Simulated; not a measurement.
# SrYSi4N7: relaxation and properties, part 2 of 3

This session takes SrYSi4N7 and sets out to relax cell and atoms and compute bands, density of states and charges.

DFT PBEsol, scalar-relativistic, plane waves, PAW. The steps go on from the part before.

## (4) The relaxation

Contents of input.yaml:

```yaml
crystal:
  lattice:
    - [6.0049429522, 0.0, 0.0]
    - [-3.0024714761, 5.2004331449, 0.0]
    - [0.0, 0.0, 9.8057280877]
  atoms:
    - { symbol: Sr, position: [0.3333333333, 0.6666666667, 0.3679435156] }
    - { symbol: Sr, position: [0.6666666667, 0.3333333333, 0.8679435156] }
    - { symbol: "Y", position: [0.3333333333, 0.6666666667, 0.7369450256] }
    - { symbol: "Y", position: [0.6666666667, 0.3333333333, 0.2369450256] }
    - { symbol: Si, position: [0.1735258253, 0.3470516506, 0.0462461794] }
    - { symbol: Si, position: [0.8264741747, 0.1735258253, 0.5462461794] }
    - { symbol: Si, position: [0.6529483494, 0.8264741747, 0.0462461794] }
    - { symbol: Si, position: [0.8264741747, 0.6529483494, 0.5462461794] }
    - { symbol: Si, position: [0.1735258253, 0.8264741747, 0.0462461794] }
    - { symbol: Si, position: [0.3470516506, 0.1735258253, 0.5462461794] }
    - { symbol: Si, position: [0.0, 0.0, 0.3125894626] }
    - { symbol: Si, position: [0.0, 0.0, 0.8125894626] }
    - { symbol: "N", position: [0.0215953203, 0.5107976602, 0.0986874448] }
    - { symbol: "N", position: [0.5107976602, 0.0215953203, 0.5986874448] }
    - { symbol: "N", position: [0.4892023398, 0.5107976602, 0.0986874448] }
    - { symbol: "N", position: [0.9784046797, 0.4892023398, 0.5986874448] }
    - { symbol: "N", position: [0.4892023398, 0.9784046797, 0.0986874448] }
    - { symbol: "N", position: [0.5107976602, 0.4892023398, 0.5986874448] }
    - { symbol: "N", position: [0.0, 0.0, 0.1220093792] }
    - { symbol: "N", position: [0.0, 0.0, 0.6220093792] }
    - { symbol: "N", position: [0.8463937871, 0.6927875742, 0.3728372481] }
    - { symbol: "N", position: [0.1536062129, 0.8463937871, 0.8728372481] }
    - { symbol: "N", position: [0.3072124258, 0.1536062129, 0.3728372481] }
    - { symbol: "N", position: [0.1536062129, 0.3072124258, 0.8728372481] }
    - { symbol: "N", position: [0.8463937871, 0.1536062129, 0.3728372481] }
    - { symbol: "N", position: [0.6927875742, 0.8463937871, 0.8728372481] }
basis:
  ecutwfc: 420
kpoints:
  mp_grid: { grid: [6, 6, 4] }
hamiltonian:
  xc: pbesol
scf:
  occupations: { method: gaussian, width: 0.02 }
output:
  forces: true
  stress: true
  eigenvalues: true
relax:
  adjacent_minimum: "off"
  f_tol: 0.005
  max_steps: 80
  cell: { stress_tol: 0.05 }
```

On the command line:

```sh
$ dft run input.yaml --threads 8 --pin off --max-ram 22528MiB --backend cpu --events-out ev --progress --plain --runs-dir out
```

The program printed:

```text
Warning: RAYON_NUM_THREADS=8 ignored (pool sized by the plan → 8); use --threads N
Engine: dft, aarch64-unknown-linux-gnu
Pseudopotentials: kind: paw
Pseudopotential: Sr, paw, valence charge 10, recommended cutoff 420 eV (normal), Sr.paw
Pseudopotential: Y, paw, valence charge 11, recommended cutoff 420 eV (normal), Y.paw
Pseudopotential: Si, paw, valence charge 4, recommended cutoff 420 eV (normal), Si.paw
Pseudopotential: N, paw, valence charge 5, recommended cutoff 420 eV (normal), N.paw
Functional definition: PBEsol
  exchange = pbesol_x
  correlation = pbesol_c
Crystal: 26 atoms, lattice volume = 306.216 Å³
Basis set: ecut = 420 eV, 5931 PW (Γ), exchange–correlation on 90×90×144 points (8 copies of the dense FFT grid, shifted against one another)
Bands: 98, of which v1, the nominal top of the filled ones, is band 72 counted from 1 (71 counted from 0)
Symmetry: 12 space group operations
Space group: P63mc (ITA 186), of the structure as read, at distance tolerance 6.7e-5 Å
k-points: 21 of 144 (time reversal used)
Non-local potential: Sr, projectors of the file, l = 0: 3, l = 1: 2, l = 2: 2
Non-local potential: Y, projectors of the file, l = 0: 3, l = 1: 2, l = 2: 2, l = 3: 1
Non-local potential: Si, projectors of the file, l = 0: 2, l = 1: 2, l = 2: 2
Non-local potential: N, projectors of the file, l = 0: 2, l = 1: 2, l = 2: 1
PAW form: soft (Blöchl's): semilocal exchange-correlation on the pseudo side does not see the compensation charge
PAW frozen core: Sr, regenerated for the run's functional, and the local potential with it (the file was generated under x = pbe(κ = 0.804, μ = 0.2195149727645171), c = pbe(β = 0.06672455060314922))
PAW frozen core: Y, regenerated for the run's functional, and the local potential with it (the file was generated under x = pbe(κ = 0.804, μ = 0.2195149727645171), c = pbe(β = 0.06672455060314922))
PAW frozen core: Si, regenerated for the run's functional, and the local potential with it (the file was generated under x = pbe(κ = 0.804, μ = 0.2195149727645171), c = pbe(β = 0.06672455060314922))
PAW frozen core: N, regenerated for the run's functional, and the local potential with it (the file was generated under x = pbe(κ = 0.804, μ = 0.2195149727645171), c = pbe(β = 0.06672455060314922))
PAW one-centre angular grid: Sr, 110 points (default); XC on 64 Gauss nodes
PAW one-centre angular grid: Y, 590 points (default); XC on 64 Gauss nodes
PAW one-centre angular grid: Si, 110 points (default); XC on 64 Gauss nodes
PAW one-centre angular grid: N, 110 points (default); XC on 64 Gauss nodes
Initial density: superposition of atomic densities (neutral atoms: chi_scale 0, normalization atom), corrected by the library's trained network
Initial wavefunctions: pseudopotential atomic-orbital guess
Functional: x = pbesol(κ = 0.804, μ = 0.12345679012345678), c = pbesol(β = 0.046)
SCF iter   1: F=—  HF=-24881.390979 eV  |F-HF|=—  |Δ(HF+E_count)|=         —  Δρ=1.21e-2  dr2=4.75e-1  ethr=1.77e-3  ⟨swp⟩=8.2  Hψ=11221  notcnv=0  defer=139
preconditioner: auto → Resta (q_TF=auto, 2.406 Å⁻¹)  ε∞=4.1  [insulator: Δε(μ)=2.821 eV  Ē_g=14.140 eV  σ=0.020 eV  W_gap=1.00  n_scr=66 (ndim 8)  ℏωp=24.7 eV  f_vac=0.000  D(μ)=0.00/eV (n_scr^D=0)  ε∞_Penn≈4.1]
SCF iter   2: F=—  HF=-24881.257046 eV  |F-HF|=—  |Δ(HF+E_count)|=   1.34e-1  Δρ=2.29e-3  dr2=1.96e-2  ethr=3.30e-4  ⟨swp⟩=2.0  Hψ=3386  notcnv=0  defer=413
SCF iter   3: F=—  HF=-24881.253276 eV  |F-HF|=—  |Δ(HF+E_count)|=   3.77e-3  Δρ=1.22e-3  dr2=6.47e-3  ethr=1.36e-5  ⟨swp⟩=2.0  Hψ=1795  notcnv=0  defer=417
SCF iter   4: F=—  HF=-24881.251445 eV  |F-HF|=—  |Δ(HF+E_count)|=   1.83e-3  Δρ=2.23e-4  dr2=1.24e-4  ethr=4.50e-6  ⟨swp⟩=2.2  Hψ=2690  notcnv=0  defer=417
SCF iter   5: F=—  HF=-24881.251439 eV  |F-HF|=—  |Δ(HF+E_count)|=   6.09e-6  Δρ=1.23e-4  dr2=4.71e-5  ethr=8.58e-8  ⟨swp⟩=2.0  Hψ=2911  notcnv=0  defer=417
SCF iter   6: F=—  HF=-24881.251976 eV  |F-HF|=—  |Δ(HF+E_count)|=   5.37e-4  Δρ=1.97e-5  dr2=1.35e-6  ethr=3.27e-8  ⟨swp⟩=2.0  Hψ=2865  notcnv=0  defer=417
SCF iter   7: F=-24881.251976 eV  HF=-24881.251976 eV  |F-HF|=2.88e-8  |Δ(HF+E_count)|=   1.12e-7  Δρ=4.70e-6  dr2=7.76e-8  ethr=6.94e-11  ⟨swp⟩=12.5  Hψ=12676  notcnv=0
SCF 1 converged in 7 iterations: F = -24881.251976 eV  dr2 = 7.76e-8
relax step   1: F+E_penalty+E_count = -24881.25197567 eV  Δ(F+E_penalty+E_count) = +0.000e0 eV  max|allowed force component| = 1.856e-2 eV/Å  Δτ_max = 0.0000 Å  P = +0.086 GPa  Ω = 306.216 Å³  (7 SCF iters, dr2 threshold 1.00e-7 eV, accepted)
[... 11 lines left out ...]
relax step   2: F+E_penalty+E_count = -24881.25171616 eV  Δ(F+E_penalty+E_count) = +2.595e-4 eV  max|allowed force component| = 1.272e-2 eV/Å  Δτ_max = 0.0007 Å  P = +0.012 GPa  Ω = 306.344 Å³  energy of the carried Pulay correction = -3.307e-4 eV  (4 SCF iters, dr2 threshold 8.71e-8 eV, accepted)
[... 9 lines left out ...]
relax step   3: F+E_penalty+E_count = -24881.25169381 eV  Δ(F+E_penalty+E_count) = +2.235e-5 eV  max|allowed force component| = 9.078e-3 eV/Å  Δτ_max = 0.0019 Å  P = -0.001 GPa  Ω = 306.362 Å³  energy of the carried Pulay correction = -3.767e-4 eV  (5 SCF iters, dr2 threshold 1.01e-8 eV, accepted)
[... 7 lines left out ...]
relax step   4: F+E_penalty+E_count = -24881.25173279 eV  Δ(F+E_penalty+E_count) = -3.898e-5 eV  max|allowed force component| = 6.904e-3 eV/Å  Δτ_max = 0.0002 Å  P = +0.001 GPa  Ω = 306.352 Å³  energy of the carried Pulay correction = -3.509e-4 eV  (4 SCF iters, dr2 threshold 5.15e-9 eV, accepted)
[... 8 lines left out ...]
relax step   5: F+E_penalty+E_count = -24881.25174262 eV  Δ(F+E_penalty+E_count) = -9.828e-6 eV  max|allowed force component| = 2.045e-3 eV/Å  Δτ_max = 0.0002 Å  P = -0.001 GPa  Ω = 306.351 Å³  energy of the carried Pulay correction = -3.472e-4 eV  (4 SCF iters, dr2 threshold 2.98e-9 eV, accepted)
[... 8 lines left out ...]
relax step   6: F+E_penalty+E_count = -24881.25209617 eV  Δ(F+E_penalty+E_count) = -3.536e-4 eV  max|allowed force component| = 2.061e-3 eV/Å  Δτ_max = 0.0000 Å  P = +0.001 GPa  Ω = 306.351 Å³  stress off target by 3.70e-3 GPa  SCF on the basis re-selected at this cell (its energy is not comparable with the rows above)  (4 SCF iters)
basis re-selected at this cell: Δ(F+E_penalty+E_count) = -3.536e-4 eV, ΔP = +0.002 GPa vs the last step (what re-selecting the basis moved, of the pressure what is left beyond the Pulay correction that the steps carried, after the strain that the cell walked since its last selection, with what the two solves' SCF thresholds leave and, on support functions, any second-order correction that the steps lacked; it is no measure of the basis error at this ecutwfc). This SCF's stress stands 3.70e-3 GPa from its target on what of the cell is left free (relax.cell.stress_tol is 5.00e-2 GPa) and its largest allowed force component is 2.06e-3 eV/Å (relax.f_tol is 5.00e-3 eV/Å): within both
SCF converged after 4 iterations
Free energy (F): -24881.252096 eV
Harris-Foulkes:  -24881.252096 eV  (|F-HF|=9.46e-11)
Internal energy: -24881.252096 eV  (E = F + TS)
E sigma→0 (E₀):  -24881.252096 eV
Fermi energy:    11.048130 eV
--- Per-component energies (eV) ---
  E_band       = -71.447575
  E_kinetic    = 3332.320225
  E_local      = -5100.503212  (includes V_loc(G=0)·N_el)
  E_nonlocal   = 1342.856042
  E_hartree    = 1517.542561
  E_xc         = -1985.400644
  E_vxc        = -2195.258568  (∫ρ·V_xc dr)
  E_paw        = -16546.529242  (= ΣΔE_a)
  E_vpaw       = -485.948745  (= ΣTr[D̂ρ^β])
  E_aug_tail   = 0.001369  (compensation charges beyond the density's cutoff)
  E_ewald      = -7442.751304
  E_core_change = 1.212109  (= ΣΔE_core)
  E_smearing   = -0.000000  (= −TS)
  E_closure    = 0.000000  (closes the sum)
  Σ components = -24881.252096   (vs F -24881.252096, Δ=0.00e0)
--- Forces (eV/Å), atoms counted from 1 ---
  atom   1  Sr     0.00000000     0.00000000     0.00011098
  atom   2  Sr     0.00000000    -0.00000000     0.00011098
  atom   3  Y      0.00000000     0.00000000     0.00071485
  atom   4  Y     -0.00000000    -0.00000000     0.00071485
  atom   5  Si    -0.00000000    -0.00136296     0.00035799
  atom   6  Si     0.00118036    -0.00068148     0.00035799
  atom   7  Si     0.00118036     0.00068148     0.00035799
  atom   8  Si    -0.00000000     0.00136296     0.00035799
  atom   9  Si    -0.00118036     0.00068148     0.00035799
  atom  10  Si    -0.00118036    -0.00068148     0.00035799
  atom  11  Si    -0.00000000     0.00000000     0.00206135
  atom  12  Si     0.00000000    -0.00000000     0.00206135
  atom  13  N      0.00067343     0.00038881    -0.00092502
  atom  14  N      0.00000000     0.00077761    -0.00092502
  atom  15  N     -0.00067343     0.00038881    -0.00092502
  atom  16  N     -0.00067343    -0.00038881    -0.00092502
  atom  17  N      0.00000000    -0.00077761    -0.00092502
  atom  18  N      0.00067343    -0.00038881    -0.00092502
  atom  19  N     -0.00000000    -0.00000000     0.00013947
  atom  20  N     -0.00000000     0.00000000     0.00013947
  atom  21  N     -0.00000000    -0.00018487    -0.00044214
  atom  22  N      0.00016010    -0.00009243    -0.00044214
  atom  23  N      0.00016010     0.00009243    -0.00044214
  atom  24  N     -0.00000000     0.00018487    -0.00044214
  atom  25  N     -0.00016010     0.00009243    -0.00044214
  atom  26  N     -0.00016010    -0.00009243    -0.00044214
  max |Σ_I F_I| component: 1.70e-6 eV/Å
--- Stress (GPa, compression-positive) ---
        0.003700       0.000000       0.000000
        0.000000       0.003700       0.000000
        0.000000       0.000000      -0.003361
  P = ⅓ Tr σ = 0.0013 GPa (0.013 kbar)
--- Band table (eV; the first three rows and the last of 21) ---
  k-point 0: bands = ["-30.4259", "-30.4258", "-24.2353", "-24.2352", "-10.8479", "-10.8029", "-10.8029", "-10.7986", "-10.7935", "-10.7935", "-7.7336", "-7.2774", "-6.3838", "-6.3838", "-6.3504", "-6.3504", "-6.3444", "-6.2597", "-6.0603", "-5.3713", "-4.9370", "-4.9370", "-4.8926", "-4.8194", "-4.6273", "-4.6273", "-3.9908", "-3.9908", "-3.7758", "-3.7758", "1.0952", "1.0952", "1.2284", "1.5823", "1.5823", "1.9957", "3.7440", "4.2249", "4.2424", "4.2424", "4.6798", "4.7914", "5.0095", "5.0095", "5.5498", "5.6225", "5.7230", "6.0282", "6.0282", "6.2888", "6.2888", "6.3713", "6.5688", "6.5688", "6.6831", "6.6831", "7.1285", "7.1285", "7.2682", "7.4547", "7.4547", "8.1953", "8.1953", "8.1984", "8.6911", "8.6911", "8.8999", "8.8999", "9.1143", "9.1143", "9.3022", "9.5087", "12.4819", "12.6435", "12.6435", "13.0486", "13.0486", "13.0499", "13.8436", "14.2043", "14.2381", "14.2381", "14.5795", "14.5795", "14.8786", "15.1364", "15.4206", "15.4474", "15.4474", "15.7374", "15.7374", "15.8953", "16.0842", "16.0842", "16.7375", "16.7599", "16.9079", "16.9079"]
[... 3 lines left out ...]
--- Relaxed structure (5 steps of the walk, 5 accepted, 1 SCFs on fresh bases) ---
  F+E_penalty+E_count = -24881.25209617 eV   max|allowed force component| = 2.061e-3 eV/Å   (the final SCF, on the basis selected at the relaxed cell)
  cell:  # Å, volume = 306.3507 Å³
    - [6.004787652846804, 0.0, 1.5493654436232718e-19]
    - [-3.002393826423402, 5.200298651696465, -7.746827218116258e-20]
    - [2.5300250759344017e-19, -1.0273435035234222e-33, 9.810539370666756]
  atoms:
    - { symbol: Sr, position: [0.3333333333333333, 0.6666666666666667, 0.3680530870238747] }
    - { symbol: Sr, position: [0.6666666666666667, 0.3333333333333333, 0.8680530870238747] }
    - { symbol: Y, position: [0.3333333333333333, 0.6666666666666667, 0.7368956686841637] }
    - { symbol: Y, position: [0.6666666666666667, 0.3333333333333333, 0.23689566868416367] }
    - { symbol: Si, position: [0.17352260799762037, 0.34704521599524074, 0.04626700699217262] }
    - { symbol: Si, position: [0.8264773920023797, 0.17352260799762037, 0.5462670069921727] }
    - { symbol: Si, position: [0.6529547840047591, 0.8264773920023796, 0.04626700699217262] }
    - { symbol: Si, position: [0.8264773920023796, 0.6529547840047591, 0.5462670069921727] }
    - { symbol: Si, position: [0.17352260799762043, 0.8264773920023796, 0.04626700699217262] }
    - { symbol: Si, position: [0.34704521599524085, 0.17352260799762037, 0.5462670069921727] }
    - { symbol: Si, position: [4.713712527922423e-21, -2.505805910502908e-22, 0.31264619743053285] }
    - { symbol: Si, position: [4.713712527923191e-21, -2.505805910488156e-22, 0.812646197430533] }
    - { symbol: N, position: [0.02151748766857009, 0.510758743834285, 0.09861094410491476] }
    - { symbol: N, position: [0.5107587438342849, 0.02151748766857007, 0.5986109441049148] }
    - { symbol: N, position: [0.4892412561657149, 0.510758743834285, 0.09861094410491476] }
    - { symbol: N, position: [0.97848251233143, 0.48924125616571484, 0.5986109441049148] }
    - { symbol: N, position: [0.48924125616571484, 0.9784825123314297, 0.09861094410491476] }
    - { symbol: N, position: [0.510758743834285, 0.48924125616571484, 0.5986109441049148] }
    - { symbol: N, position: [-1.241751950504629e-21, -2.505805910488341e-22, 0.1220004141705113] }
    - { symbol: N, position: [-1.2417519505055242e-21, -2.5058059105032787e-22, 0.6220004141705114] }
    - { symbol: N, position: [0.8463776828272651, 0.69275536565453, 0.3728569264332185] }
    - { symbol: N, position: [0.15362231717273483, 0.8463776828272646, 0.8728569264332184] }
    - { symbol: N, position: [0.3072446343454701, 0.15362231717273506, 0.3728569264332185] }
    - { symbol: N, position: [0.15362231717273506, 0.3072446343454701, 0.8728569264332184] }
    - { symbol: N, position: [0.8463776828272651, 0.15362231717273506, 0.3728569264332185] }
    - { symbol: N, position: [0.6927553656545297, 0.8463776828272646, 0.8728569264332184] }
```

Wall time 76 s (8 threads of Arm Neoverse V1, shared host); peak memory 1.7 GiB.

Relaxation path:

| step | E - E(step 1) (eV/cell) | largest force component (eV/Å) | pressure (GPa) | volume (Å³) |
| --- | --- | --- | --- | --- |
| 1 | 0.0000 | 0.0186 | 0.09 | 306.22 |
| 2 | 0.0003 | 0.0127 | 0.01 | 306.34 |
| 3 | 0.0003 | 0.0091 | 0.00 | 306.36 |
| 4 | 0.0002 | 0.0069 | 0.00 | 306.35 |
| 5 | 0.0002 | 0.0020 | 0.00 | 306.35 |
| 6 | -0.0001 | 0.0021 | 0.00 | 306.35 |

Step 1 is the start. Step 6 repeats the geometry before it on a plane-wave basis chosen anew for that cell, so its energy need not be comparable with the rows above.

|  | before | after | change |
| --- | --- | --- | --- |
| a (Å) | 6.005 | 6.005 | 0.0 % |
| b (Å) | 6.005 | 6.005 | 0.0 % |
| c (Å) | 9.806 | 9.811 | 0.0 % |
| volume (Å³/atom) | 11.78 | 11.78 | 0.0 % |
| shortest distance (Å) | 1.703 | 1.703 | 0.0 % |
| space group (0.01 Å) | P6_3mc | P6_3mc | same |

Forces and stress were held to the start's 12 operations: a distortion of lower symmetry was not tested.

[end of part 2 of 3]
